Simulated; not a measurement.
# GaBNH+ (doublet): one geometry, many settings

What do other methods and options give for GaBNH+ (doublet) at this geometry, and how long do they take?

Method: the settings change from run to run; program: unnamed code, Gaussian basis.

24 further runs of the same task are left out: 7 that didn't finish, 17 set aside as unsound or not needed. Runs told in other sessions of the task aren't counted.

## 1. The geometry

The geometry is a PBE0/def2-TZVP stationary point (not a proven minimum) of the parent state, kept for this charge and spin. No spin-orbit coupling is included. The filled d shell of Ga may be among the frozen orbitals whatever the setting's name suggests.

4 atoms, charge 1, spin multiplicity 2.

Atoms are counted from 1 here; the program's logs count them from 0.

Bond lengths: Ga1–N3 1.835 Å, Ga1–H4 1.597 Å, B2–N3 1.258 Å. Angles: N3–Ga1–H4 117.2°, Ga1–N3–B2 162.7°.

## 2. MP2 on ROHF/cc-pVDZ

File in.yaml:

```yaml
crystal:
  periodic: [false, false, false]
  atoms:
    - {symbol: Ga, position_ang: [0.000000, -0.048088, 0.603452]}
    - {symbol: B, position_ang: [0.000000, -0.041715, -2.455252]}
    - {symbol: N, position_ang: [0.000000, 0.180136, -1.217037]}
    - {symbol: H, position_ang: [0.000000, 1.270639, 1.504012]}
basis:
  gaussian: {orbitals: cc-pVDZ}
total_charge: 1
magnetization: {spin_polarized: false, initial_magnetization: 1}
correlation: {method: mp2, electrons: outside_noble_gas}
accuracy: high
```

Run with:

```console
dft run in.yaml --threads 1 --pin off --events-out ev --progress --plain --max-ram 2393MiB
```

What it wrote:

```text
Functional definition: HF
  name "HF"
  cite "Fock, Z. Phys. 61, 126 (1930) doi:10.1007/BF01340294"
  parent pbe
  exchange = exact_x
  correlation = 0
1265 factors; integrals over basis functions are off by at most 4.4e-9 eV
mean field evaluation 1: about -54481.6473 eV, gradient 6.7e1 eV
mean field evaluation 2: about -54481.7250 eV, gradient 6.7e1 eV
mean field evaluation 4: about -54492.8544 eV, gradient 8.0e0 eV
mean field evaluation 8: about -54493.1798 eV, gradient 6.6e-1 eV
mean field evaluation 16: about -54493.1891 eV, gradient 1.8e-8 eV
mean field evaluation 32: about -54489.9917 eV, gradient 1.7e-8 eV
mean field evaluation 64: about -54493.1863 eV, gradient 5.4e-1 eV
mean field -54493.18907139 eV, -2002.5877615635 hartree, gradient 3.2e-8 eV, S^2 0.750000; 4 other end points of the search recorded, 0 dependent functions left out
mean field evaluation 96: about -54493.2608 eV, gradient 1.2e-2 eV
mean field evaluation 128: about -54491.5786 eV, gradient 6.2e-4 eV
mean field evaluation 160: about -54485.1788 eV, gradient 3.0e1 eV
mean field evaluation 192: about -54488.3263 eV, gradient 7.1e0 eV
16 core orbitals not correlated: weight in the atoms' cores, before any rotation towards them, 0.992 or more for the frozen orbitals, at most 0.013 for the correlated occupied ones
reference -54493.18907139 eV, -2002.5877615635 hartree; 6, 5 occupied and 38, 39 virtual orbitals, 1265 factors
second order -6.96174473 eV of doubles, -0.02452674 eV of singles
Total energy: -54500.17534286 eV, -2002.8445023045 hartree
```

Run time: 8 s. Hardware: 1 thread of AMD EPYC 7B13, shared host.

## 3. MP2 on ROHF/cc-pVDZ

in.yaml: that of step 2 with these lines changed.

```diff
@@ -8,6 +8,5 @@
 basis:
-  gaussian: {orbitals: cc-pVDZ}
+  gaussian: {orbitals: cc-pVDZ, fitting: {mean_field: def2-universal-jkfit}}
 total_charge: 1
 magnetization: {spin_polarized: false, initial_magnetization: 1}
-correlation: {method: mp2, electrons: outside_noble_gas}
-accuracy: high
+correlation: {method: mp2, electrons: valence}
```

The command is unchanged.

What it wrote, cut to the lines that bear on the results:

```text
Functional definition: HF
  name "HF"
  cite "Fock, Z. Phys. 61, 126 (1930) doi:10.1007/BF01340294"
  parent pbe
[...]
436 factors; integrals over basis functions are off by at most 3.9e-1 eV
[...]
mean field -54493.18612980 eV, -2002.5876534618 hartree, gradient 2.2e-6 eV, S^2 0.750000; 4 other end points of the search recorded, 0 dependent functions left out
[...]
11 core orbitals not correlated: weight in the atoms' cores, before any rotation towards them, 1.000 or more for the frozen orbitals, at most 0.000 for the correlated occupied ones
reference -54493.18612980 eV, -2002.5876534618 hartree; 11, 10 occupied and 38, 39 virtual orbitals, 436 factors
second order -7.42678266 eV of doubles, -0.02452555 eV of singles
Total energy: -54500.63743800 eV, -2002.8614839877 hartree
```

It took 7 s on 1 thread of AMD EPYC 7B13, shared host.

## 4. NEVPT4(SD)(5,4)/STO-3G

in.yaml: that of step 3 with these lines changed.

```diff
@@ -8,5 +8,6 @@
 basis:
-  gaussian: {orbitals: cc-pVDZ, fitting: {mean_field: def2-universal-jkfit}}
+  gaussian: {orbitals: STO-3G}
 total_charge: 1
 magnetization: {spin_polarized: false, initial_magnetization: 1}
-correlation: {method: mp2, electrons: valence}
+correlation: {method: fic_nevpt4_sd, electrons: outside_noble_gas, active_space: {window: {electrons: 5, orbitals: 4}}}
+accuracy: high
```

Same command.

What it wrote, cut to the lines that bear on the results:

```text
Functional definition: HF
  name "HF"
  cite "Fock, Z. Phys. 61, 126 (1930) doi:10.1007/BF01340294"
  parent pbe
[...]
435 factors; integrals over basis functions are off by at most 4.3e-9 eV
[...]
mean field -53859.17181575 eV, -1979.2880571711 hartree, gradient 1.5e-8 eV, S^2 0.750000; 10 other end points of the search recorded, 0 dependent functions left out
reference -53859.17181575 eV, -1979.2880571711 hartree; 22, 21 occupied and 7, 8 virtual orbitals, 435 factors
state -53859.78765915 eV, -1979.3106889984 hartree
state -53859.78765915 eV, -1979.3106889984 hartree; corrected -53863.16797997 eV, -1979.4349134975 hartree
Total energy: -53863.16797997 eV, -1979.4349134975 hartree
```

Wall time 3.6 s (1 thread of AMD EPYC 7B13, shared host).

From the report: 12 determinants; active occupations 2.00, 1.95, 1.00, 0.05.

## 5. MRCISD+Q(relaxed)(5,3)/STO-3G

in.yaml: that of step 4 with these lines changed.

```diff
@@ -11,3 +11,3 @@
 magnetization: {spin_polarized: false, initial_magnetization: 1}
-correlation: {method: fic_nevpt4_sd, electrons: outside_noble_gas, active_space: {window: {electrons: 5, orbitals: 4}}}
-accuracy: high
+correlation: {method: fic_mrcisd_q_relaxed, electrons: outside_noble_gas, active_space: {window: {electrons: 5, orbitals: 3}}}
+scf: {lower_state_search: off}
```

Same command.

What it wrote, cut to the lines that bear on the results:

```text
Functional definition: HF
  name "HF"
  cite "Fock, Z. Phys. 61, 126 (1930) doi:10.1007/BF01340294"
  parent pbe
[...]
323 factors; integrals over basis functions are off by at most 5.6e-5 eV
[...]
mean field -53859.17166388 eV, -1979.2880515900 hartree, gradient 2.8e-6 eV, S^2 0.750000; 0 other end points of the search recorded, 0 dependent functions left out
reference -53859.17166388 eV, -1979.2880515900 hartree; 22, 21 occupied and 7, 8 virtual orbitals, 323 factors
state -53859.17166388 eV, -1979.2880515900 hartree
contracted CI cycle   1: correlation 0.00000000 eV, 0.0000000000 hartree, residual 1.34e1 eV
contracted CI cycle   2: correlation -3.38093970 eV, -0.1242472424 hartree, residual 3.11e0 eV
contracted CI cycle   3: correlation -3.67272447 eV, -0.1349701347 hartree, residual 1.15e0 eV
contracted CI cycle   4: correlation -3.70725922 eV, -0.1362392636 hartree, residual 4.00e-1 eV
contracted CI cycle   5: correlation -3.71119813 eV, -0.1363840156 hartree, residual 1.77e-1 eV
contracted CI cycle   6: correlation -3.71205091 eV, -0.1364153550 hartree, residual 5.90e-2 eV
contracted CI cycle   7: correlation -3.71216170 eV, -0.1364194262 hartree, residual 2.58e-2 eV
contracted CI cycle   8: correlation -3.71218119 eV, -0.1364201425 hartree, residual 1.10e-2 eV
contracted CI cycle   9: correlation -3.71218516 eV, -0.1364202885 hartree, residual 4.77e-3 eV
contracted CI cycle  10: correlation -3.71218582 eV, -0.1364203126 hartree, residual 1.85e-3 eV
contracted CI cycle  11: correlation -3.71218593 eV, -0.1364203166 hartree, residual 7.43e-4 eV
state -53859.17166388 eV, -1979.2880515900 hartree; corrected -53863.27490197 eV, -1979.4388428083 hartree
WARN: 2 active orbitals are nearly empty or full. The corrections depend on them more than the energy does, and are more stable in an active space without them
Total energy: -53863.27490197 eV, -1979.4388428083 hartree
Checks for a lower state left out: stability, starts, cluster_reference, orbital_swaps, neighbouring_geometries, increment
```

It took 0.72 s on 1 thread of AMD EPYC 7B13, shared host.

From the report: 2 determinants; active occupations 2.00, 2.00, 1.00. The report marks this result as in doubt.

## 6. CCSD on UHF/cc-pVDZ

File in.yaml:

```yaml
crystal:
  periodic: [false, false, false]
  atoms:
    - {symbol: Ga, position_ang: [0.000000, -0.048088, 0.603452]}
    - {symbol: B, position_ang: [0.000000, -0.041715, -2.455252]}
    - {symbol: N, position_ang: [0.000000, 0.180136, -1.217037]}
    - {symbol: H, position_ang: [0.000000, 1.270639, 1.504012]}
basis:
  gaussian: {orbitals: cc-pVDZ}
total_charge: 1
magnetization: {spin_polarized: true, initial_magnetization: 1}
correlation: {method: ccsd, electrons: outside_noble_gas, diis_vectors: 2}
```

Same command.

What it wrote, cut to the lines that bear on the results:

```text
Functional definition: HF
  name "HF"
  cite "Fock, Z. Phys. 61, 126 (1930) doi:10.1007/BF01340294"
  parent pbe
[...]
635 factors; integrals over basis functions are off by at most 1.2e-3 eV
[...]
mean field -54493.26057009 eV, -2002.5903890923 hartree, gradient 9.1e-6 eV, S^2 0.781092; 19 other end points of the search recorded, 0 dependent functions left out
determinant -54493.26057009 eV, -2002.5903890923 hartree, with singles and doubles -54500.61509013 eV, -2002.8606627186 hartree
determinant -54491.61138159 eV, -2002.5297825327 hartree, with singles and doubles -54497.74207039 eV, -2002.7550811903 hartree
determinant -54491.57838959 eV, -2002.5285700988 hartree, with singles and doubles -54497.72689958 eV, -2002.7545236735 hartree
determinant -54491.51973036 eV, -2002.5264144122 hartree, with singles and doubles -54497.58260112 eV, -2002.7492208031 hartree
[...]
determinant -54490.09034881 eV, -2002.4738856090 hartree, with singles and doubles -54497.31300434 eV, -2002.7393133038 hartree
determinant -54489.95688398 eV, -2002.4689808668 hartree, with singles and doubles -54497.16891450 eV, -2002.7340181001 hartree
determinant -54489.94392876 eV, -2002.4685047715 hartree, with singles and doubles -54497.02135457 eV, -2002.7285953728 hartree
determinant -54489.83985863 eV, -2002.4646802645 hartree, with singles and doubles -54496.94592652 eV, -2002.7258234431 hartree
16 core orbitals not correlated: weight in the atoms' cores, before any rotation towards them, 0.991 or more for the frozen orbitals, at most 0.014 for the correlated occupied ones
reference -54493.26057009 eV, -2002.5903890923 hartree; 6, 5 occupied and 38, 39 virtual orbitals, 635 factors
second order -6.92517648 eV of doubles, -0.00000000 eV of singles
cycle   1  -7.35620921 eV  change   -1.7e-3 eV  update   2.1e-3
[...]
cycle  12  -7.35825778 eV  change    4.4e-6 eV  update   5.9e-6
Total energy: -54500.61882787 eV, -2002.8608000781 hartree
```

It took 27 s on 1 thread of AMD EPYC 7B13, shared host.

From the report: ⟨S²⟩ of the determinant 0.781 (pure doublet: 0.75); correlation -7.3583 eV; T1 0.024; largest double amplitude 0.07.

## 7. CCSD(T) on UHF/cc-pVDZ

in.yaml: that of step 6 with these lines changed.

```diff
@@ -11,2 +11,4 @@
 magnetization: {spin_polarized: true, initial_magnetization: 1}
-correlation: {method: ccsd, electrons: outside_noble_gas, diis_vectors: 2}
+hamiltonian: {pseudopotentials: {relativity: scalar}}
+correlation: {method: ccsd_t, electrons: valence}
+scf: {lower_state_search: full}
```

Launched as before.

What it wrote, cut to the lines that bear on the results:

```text
Functional definition: HF
  name "HF"
  cite "Fock, Z. Phys. 61, 126 (1930) doi:10.1007/BF01340294"
  parent pbe
[...]
633 factors; integrals over basis functions are off by at most 1.2e-3 eV
[...]
mean field -54903.27844605 eV, -2017.6582681134 hartree, gradient 5.0e-6 eV, S^2 0.781348; 20 other end points of the search recorded, 0 dependent functions left out
determinant -54903.27844605 eV, -2017.6582681134 hartree, with singles and doubles -54911.13001968 eV, -2017.9468081226 hartree
determinant -54901.68585567 eV, -2017.5997414968 hartree, with singles and doubles -54908.33508781 eV, -2017.8440962708 hartree
determinant -54901.65496560 eV, -2017.5986063075 hartree, with singles and doubles -54908.32374246 eV, -2017.8436793367 hartree
determinant -54901.59601467 eV, -2017.5964399008 hartree, with singles and doubles -54908.17957053 eV, -2017.8383811161 hartree
[...]
determinant -54900.12412817 eV, -2017.5423490697 hartree, with singles and doubles -54907.85874871 eV, -2017.8265911318 hartree
determinant -54899.98460158 eV, -2017.5372215620 hartree, with singles and doubles -54907.71636231 eV, -2017.8213585279 hartree
determinant -54899.87575943 eV, -2017.5332216868 hartree, with singles and doubles -54907.49324184 eV, -2017.8131590019 hartree
11 core orbitals not correlated: weight in the atoms' cores, before any rotation towards them, 1.000 or more for the frozen orbitals, at most 0.000 for the correlated occupied ones
reference -54903.27844605 eV, -2017.6582681134 hartree; 11, 10 occupied and 38, 39 virtual orbitals, 633 factors
second order -7.40639712 eV of doubles, -0.00000000 eV of singles
cycle   1  -7.85331596 eV  change   -1.7e-3 eV  update   2.2e-3
[...]
cycle   9  -7.85543946 eV  change    1.8e-5 eV  update   6.2e-6
perturbative correction -0.37405365 eV, -0.0137462180 hartree
Total energy: -54911.50793915 eV, -2017.9606964068 hartree
Relativity: scalar
```

Run time: 37 s. Hardware: 1 thread of AMD EPYC 7B13, shared host.

From the report: ⟨S²⟩ of the determinant 0.781 (pure doublet: 0.75); correlation -8.2295 eV; T1 0.018; largest double amplitude 0.08.

## 8. All runs side by side

Where basis and cores are those of an earlier UCCSDT(Q)/cc-pVDZ run (-54501.0143 eV), and the records show the same count of frozen orbitals and kind of state, the miss against it is given; a blank cell means that this couldn't be shown. † marks a result that the program doubts.

| level | correlated | functions | energy (eV) | from UCCSDT(Q) (meV) | time |
| --- | --- | --- | --- | --- | --- |
| MP2 on ROHF/cc-pVDZ | outside noble gas | 60 | -54500.1753 | 839.0 | 8 s |
| MP2 on ROHF/cc-pVDZ | valence | 60 | -54500.6374 |  | 7 s |
| NEVPT4(SD)(5,4)/STO-3G | outside noble gas | 29 | -53863.1680 |  | 3.6 s |
| MRCISD+Q(relaxed)(5,3)/STO-3G † | outside noble gas | 29 | -53863.2749 |  | 0.72 s |
| CCSD on UHF/cc-pVDZ | outside noble gas | 60 | -54500.6188 | 395.5 | 27 s |
| CCSD(T) on UHF/cc-pVDZ (relativity set) | valence | 60 | -54911.5079 |  | 37 s |

## 9. Summary of results

```
quantity                                          value
    runs                                              6
quickest        MRCISD+Q(relaxed)(5,3)/STO-3G †, 0.72 s
 slowest  CCSD(T) on UHF/cc-pVDZ (relativity set), 37 s
```

What this shows: Total energies in different bases, with other cores or another treatment of relativity can't be set against each other. «valence» and «outside noble gas» are the program's key words; the logs give how many orbitals each freezes, and for Ga to Kr the 3d shell needn't follow the word's plain sense. CCSD(T) on UHF/cc-pVDZ (relativity set) took 51 times as long as MRCISD+Q(relaxed)(5,3)/STO-3G †; the jobs differ in more than the method. Among the correlated runs with a miss given, it spans +396 to +839 meV.
